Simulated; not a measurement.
# CaO: varying the input, part 2 of 2

The task: vary one input for CaO at random, run each variation, and where one fails, undo its changes one group at a time.

DFT PBE, scalar-relativistic, plane waves, PAW for the reference; the trials change it, as their inputs show.

These settings were drawn at random to show what each does; none of the numbers is a converged property of the crystal.

The input of step 2, to which the differences refer:

```yaml
crystal:
  lattice:
    - [0.0, 2.403555696, 2.403555696]
    - [2.403555696, 0.0, 2.403555696]
    - [2.403555696, 2.403555696, 0.0]
  atoms:
    - { symbol: Ca, position: [0.0, 0.0, 0.0] }
    - { symbol: O, position: [0.5, 0.5, 0.5] }
basis:
  ecutwfc: 420
kpoints:
  mp_grid: { grid: [8, 8, 8] }
hamiltonian:
  xc: pbe
scf:
  occupations: { method: gaussian, width: 0.1 }
output:
  forces: true
  stress: true
  eigenvalues: true
```

### Step 7. Trial 4, with the potentials set back

Input file input.yaml:

```yaml
crystal:
  lattice:
    - [0.0, 2.403555696, 2.403555696]
    - [2.403555696, 0.0, 2.403555696]
    - [2.403555696, 2.403555696, 0.0]
  atoms:
    - { symbol: Ca, position: [0.0, 0.0, 0.0] }
    - { symbol: O, position: [0.5, 0.5, 0.5] }
basis:
  ecutwfc: "30 Ry"
kpoints:
  mp_grid: { grid: [8, 8, 8] }
hamiltonian:
  xc: pbe
scf:
  occupations: { method: gaussian, width: 0.1 }
  mixing: { beta: 0.041 }
  max_iter: 62
output:
  forces: true
  stress: true
  eigenvalues: true
```

Run with:

```console
dft run input.yaml --threads 1 --pin off --max-ram 1331MiB --backend cpu --events-out ev --progress --plain --runs-dir out
```

Output (excerpt; [...] marks lines left out):

```text
Warning: basis.ecutwfc = 408.17079368981996 eV is below the records' recommended 420 eV, and the density's cutoff is lower with it unless basis.ecutrho_ratio is high enough to keep the records' density cutoff: compare with a run at a higher cutoff
Warning: RAYON_NUM_THREADS=1 ignored (pool sized by the plan → 1); use --threads N
[...]
Pseudopotentials: kind: paw
Pseudopotential: Ca, paw, valence charge 10, recommended cutoff 420 eV (normal), Ca.paw
Pseudopotential: O, paw, valence charge 6, recommended cutoff 420 eV (normal), O.paw
Functional definition: PBE
[...]
Crystal: 2 atoms, lattice volume = 27.771 Å³
Basis set: ecut = 408.17079368981996 eV, 531 PW (Γ), exchange–correlation on 48×48×48 points (8 copies of the dense FFT grid, shifted against one another)
Bands: 12, of which v1, the nominal top of the filled ones, is band 8 counted from 1 (7 counted from 0)
Symmetry: 48 space group operations
Space group: Fm-3m (ITA 225), of the structure as read, at distance tolerance 3.0e-5 Å
k-points: 29 of 512
[...]
SCF iter   1: F=—  HF=-2387.716865 eV  |F-HF|=—  |Δ(HF+E_count)|=         —  Δρ=9.87e-4  dr2=2.10e-4  ethr=1.77e-3  ⟨swp⟩=6.7  Hψ=2354  notcnv=0
[...]
SCF iter  11: F=-2387.716938 eV  HF=-2387.716938 eV  |F-HF|=8.60e-8  |Δ(HF+E_count)|=   4.47e-8  Δρ=1.89e-5  dr2=2.03e-8  ethr=6.25e-10  ⟨swp⟩=3.0  Hψ=1330  notcnv=0
[...]
SCF converged after 11 iterations
Free energy (F): -2387.716938 eV
[...]
E sigma→0 (E₀):  -2387.716938 eV
Fermi energy:    9.516336 eV
[...]
--- Forces (eV/Å), atoms counted from 1 ---
  atom   1  Ca    -0.00000000    -0.00000000    -0.00000000
  atom   2  O      0.00000000    -0.00000000    -0.00000000
[...]
--- Stress (GPa, compression-positive) ---
        1.609289      -0.000000       0.000000
       -0.000000       1.609289      -0.000000
        0.000000      -0.000000       1.609289
  P = ⅓ Tr σ = 1.6093 GPa (16.093 kbar)
--- Band table (eV; the first three rows and the last of 29) ---
  k-point 0: bands = ["-29.9513", "-10.7171", "-10.7171", "-10.7171", "-7.8270", "7.6885", "7.6885", "7.6885", "12.4160", "13.9259", "13.9259", "13.9259"]
[...]
```

It took 3.7 s on 1 thread of an x86-64 CPU, shared host; peak memory 0.29 GiB.

The run converges in 11 SCF iterations on 29 irreducible k-points: energy 1.87 meV per atom above the reference, pressure 1.61 GPa, gap between the k-points 3.66 eV. It warns that the cutoff lies under the recommended one.

### Step 8. Trial 5

input.yaml: that of step 2 with these lines changed.

```diff
@@ -8,2 +8,3 @@
     - { symbol: O, position: [0.5, 0.5, 0.5] }
+total_charge: -1
 basis:
@@ -16,2 +17,5 @@
   occupations: { method: gaussian, width: 0.1 }
+  algorithm: fast
+  max_iter: 80
+  convergence: { dr2_threshold: "1e-8 eV" }
 output:
```

Run with:

```console
dft run input.yaml --threads 1 --pin off --max-ram 1331MiB --backend cpu --events-out ev --progress --plain --runs-dir out
```

Output:

```text
Error: YAML parse error: error: line 18 column 14: unknown variant `fast`, expected one of auto, density_mixing, direct_min
  --> <input>:18:14
   |
16 | scf:
17 |   occupations: { method: gaussian, width: 0.1 }
18 |   algorithm: fast
   |              ^ unknown variant `fast`, expected one of auto, density_mixing, direct_min
19 |   max_iter: 80
20 |   convergence: { dr2_threshold: "1e-8 eV" }
   |
```

It took 0.03 s on 1 thread, shared host; peak memory 0.05 GiB.

The program refuses the input.

### Step 9. Trial 5, with the solver set back

input.yaml: that of step 8 with these lines changed.

```diff
@@ -17,3 +17,2 @@
   occupations: { method: gaussian, width: 0.1 }
-  algorithm: fast
   max_iter: 80
```

Run with:

```console
dft run input.yaml --threads 1 --pin off --max-ram 1331MiB --backend cpu --events-out ev --progress --plain --runs-dir out
```

Output (excerpt; [...] marks lines left out):

```text
Warning: output.stress: scf.convergence.dr2_threshold = 1e-8 eV is looser than the 2e-10 eV advised for a printed stress (1e-10 eV for each atom of the cell: 2). What an SCF threshold leaves in a stress goes as its square root, and in the free energy as the threshold itself, and one [...]
Warning: RAYON_NUM_THREADS=1 ignored (pool sized by the plan → 1); use --threads N
[...]
Pseudopotentials: kind: paw
Pseudopotential: Ca, paw, valence charge 10, recommended cutoff 420 eV (normal), Ca.paw
Pseudopotential: O, paw, valence charge 6, recommended cutoff 420 eV (normal), O.paw
Functional definition: PBE
[...]
Crystal: 2 atoms, lattice volume = 27.771 Å³
Basis set: ecut = 420 eV, 537 PW (Γ), exchange–correlation on 48×48×48 points (8 copies of the dense FFT grid, shifted against one another)
Bands: 13, of which v1, the nominal top of the filled ones, is band 9 counted from 1 (8 counted from 0)
Symmetry: 48 space group operations
Space group: Fm-3m (ITA 225), of the structure as read, at distance tolerance 3.0e-5 Å
k-points: 29 of 512
[...]
SCF iter   1: F=—  HF=-2376.936858 eV  |F-HF|=—  |Δ(HF+E_count)|=         —  Δρ=1.56e-1  dr2=6.03e0  ethr=1.77e-3  ⟨swp⟩=6.6  Hψ=2536  notcnv=0
[...]
SCF iter   8: F=-2375.240435 eV  HF=-2375.240435 eV  |F-HF|=1.64e-11  |Δ(HF+E_count)|=  7.64e-10  Δρ=5.34e-7  dr2=4.43e-11  ethr=2.42e-11  ⟨swp⟩=2.0  Hψ=1142  notcnv=0
[...]
SCF converged after 8 iterations
Free energy (F): -2375.240435 eV
[...]
E sigma→0 (E₀):  -2375.238536 eV
Entropy (-TS):   -0.003797 eV (-1.898 meV/atom)
Fermi energy:    12.992432 eV
[...]
--- Forces (eV/Å), atoms counted from 1 ---
  atom   1  Ca    -0.00000000     0.00000000    -0.00000000
  atom   2  O      0.00000000    -0.00000000     0.00000000
[...]
--- Stress (GPa, compression-positive) ---
      -34.888682      -0.000000       0.000000
       -0.000000     -34.888682      -0.000000
        0.000000      -0.000000     -34.888682
  P = ⅓ Tr σ = -34.8887 GPa (-348.887 kbar)
--- Band table (eV; the first three rows and the last of 29) ---
  k-point 0: bands = ["-29.5484", "-10.2704", "-10.2704", "-10.2704", "-8.4425", "7.1102", "7.1102", "7.1102", "11.4757", "13.7001", "13.7001", "13.7001", "15.4832"]
[...]
```

Wall time 2.1 s (1 thread of an x86-64 CPU, shared host); peak memory 0.29 GiB.

The run converges in 8 SCF iterations on 29 irreducible k-points: pressure -34.89 GPa (with the neutralising background of the charged cell), no gap on the mesh. It warns that the typed SCF threshold is loose for the stress.

### Step 10. Trial 6

Input file input.yaml:

```yaml
crystal:
  lattice:
    - [0.0, 2.2821566158, 2.2821566158]
    - [2.2821566158, 0.0, 2.2821566158]
    - [2.2821566158, 2.2821566158, 0.0]
  atoms:
    - { symbol: Ca, position: [0.0, 0.0, 0.0] }
    - { symbol: O, position: [0.5, 0.5, 0.5] }
basis:
  ecutwfc: 370
kpoints:
  mp_grid: { grid: [5, 3, 2] }
hamiltonian:
  xc: pbesol
scf:
  occupations: { method: cold, width: "0.01 Ry" }
  mixing: { beta: 2 }
  max_iter: 68
output:
  forces: true
  stress: true
  eigenvalues: true
accuracy: medium
```

Run with:

```console
dft run input.yaml --threads 1 --pin off --max-ram 1331MiB --backend cpu --events-out ev --progress --plain --runs-dir out
```

Output:

```text
Error: invalid value for `scf.mixing.beta`: must be finite and in (0, 1]; got 2
```

Wall time 0.03 s (1 thread, shared host); peak memory 0.05 GiB.

The program refuses the input.

### Step 11. Trial 6, with the mixing set back

input.yaml: that of step 10 with these lines changed.

```diff
@@ -16,3 +16,2 @@
   occupations: { method: cold, width: "0.01 Ry" }
-  mixing: { beta: 2 }
   max_iter: 68
```

Run with:

```console
dft run input.yaml --threads 1 --pin off --max-ram 1331MiB --backend cpu --events-out ev --progress --plain --runs-dir out
```

Output (excerpt; [...] marks lines left out):

```text
Warning: basis.ecutwfc = 370 eV is below the records' recommended 420 eV, and the density's cutoff is lower with it unless basis.ecutrho_ratio is high enough to keep the records' density cutoff: compare with a run at a higher cutoff
Warning: crystal.symmetry: narrowed to the stabiliser of the k-point mesh — unitary ops 48 → 2; excluded 46 operations that carry a point of the 5×3×2 mesh (shift [0, 0, 0]) off the mesh (the run samples exactly the mesh kpoints.mp_grid names, as under crystal.symmetry.detect: false, and [...]
Warning: RAYON_NUM_THREADS=1 ignored (pool sized by the plan → 1); use --threads N
[...]
Pseudopotentials: kind: paw
Pseudopotential: Ca, paw, valence charge 10, recommended cutoff 420 eV (normal), Ca.paw
Pseudopotential: O, paw, valence charge 6, recommended cutoff 420 eV (normal), O.paw
Functional definition: PBEsol
[...]
Crystal: 2 atoms, lattice volume = 23.772 Å³
Basis set: ecut = 370 eV, 387 PW (Γ), exchange–correlation on 48×48×48 points (8 copies of the dense FFT grid, shifted against one another)
Bands: 12, of which v1, the nominal top of the filled ones, is band 8 counted from 1 (7 counted from 0)
[...]
SCF converged after 7 iterations
Stability not checked: this state was not tested for a lower state beside it, because cold or Methfessel-Paxton smearing, or corrected tetrahedra, fill the levels in a way that the test cannot read (fill_not_monotonic; see scf.lower_state_search)
Free energy (F): -2357.836660 eV
[...]
E sigma→0 (E₀):  -2357.836660 eV
Fermi energy:    11.436692 eV
Step filling:    the computed levels leave a gap of 3.7945 eV = 27.9 smearing widths at the electron count; against every level under it full and every level over it empty, smearing changes F+E_penalty+E_count by -4.90e-89 meV and its σ→0 estimate by -1.16e-84 meV
[...]
--- Forces (eV/Å), atoms counted from 1 ---
  atom   1  Ca     0.00000000     0.00000000     0.00000000
  atom   2  O      0.00000000     0.00000000     0.00000000
[...]
--- Stress (GPa, compression-positive) ---
       20.320253       1.287076       0.191681
        1.287076      20.218525       0.093961
        0.191681       0.093961      19.757542
  P = ⅓ Tr σ = 20.0988 GPa (200.988 kbar)
--- Band table (eV; the first three rows and the last of 16) ---
  k-point 0: bands = ["-27.4305", "-8.1242", "-8.1157", "-8.1116", "-6.2941", "9.4388", "9.4401", "9.4437", "15.3613", "15.9284", "15.9334", "15.9342"]
[...]
```

It took 1.4 s on 1 thread of an x86-64 CPU, shared host; peak memory 0.27 GiB.

The run converges in 7 SCF iterations on 16 irreducible k-points: pressure 20.10 GPa, gap between the k-points 3.79 eV. It warns that the cutoff lies under the recommended one; that the mesh lowers the symmetry.

### Step 12. The trials side by side

This closing draws on all 2 parts.

| trial | keys drawn | first outcome | set back | last run, energy against the reference (per atom) | its CPU time |
| --- | --- | --- | --- | --- | --- |
| 1 | the structure, the wavefunction cutoff, the SCF limits, the k-points, the task | converged | none | 121 meV | 1.7 s |
| 2 | the Hubbard term, the dispersion correction, the wavefunction cutoff, the k-points, the occupations, the potentials, the solver, the functional | converged | none | n/a | 3.3 s |
| 3 | the k-points, the functional | converged | none | n/a | 16 s |
| 4 | the wavefunction cutoff, the mixing, the potentials | refused | the potentials | 1.87 meV | 3.7 s |
| 5 | the charge, the SCF limits, the solver | refused | the solver | n/a | 2.1 s |
| 6 | the structure, the wavefunction cutoff, the k-points, the mixing, the occupations, the functional, the grid and accuracy keys | refused | the mixing | n/a | 1.4 s |

Of the 6 drawn inputs in this table 3 converged at once. Energies (at zero smearing) are compared only where functional, U, dispersion, potentials, charge, fields and number of atoms are the reference's. These settings were drawn at random to show what each does; none of the numbers is a converged property of the crystal.
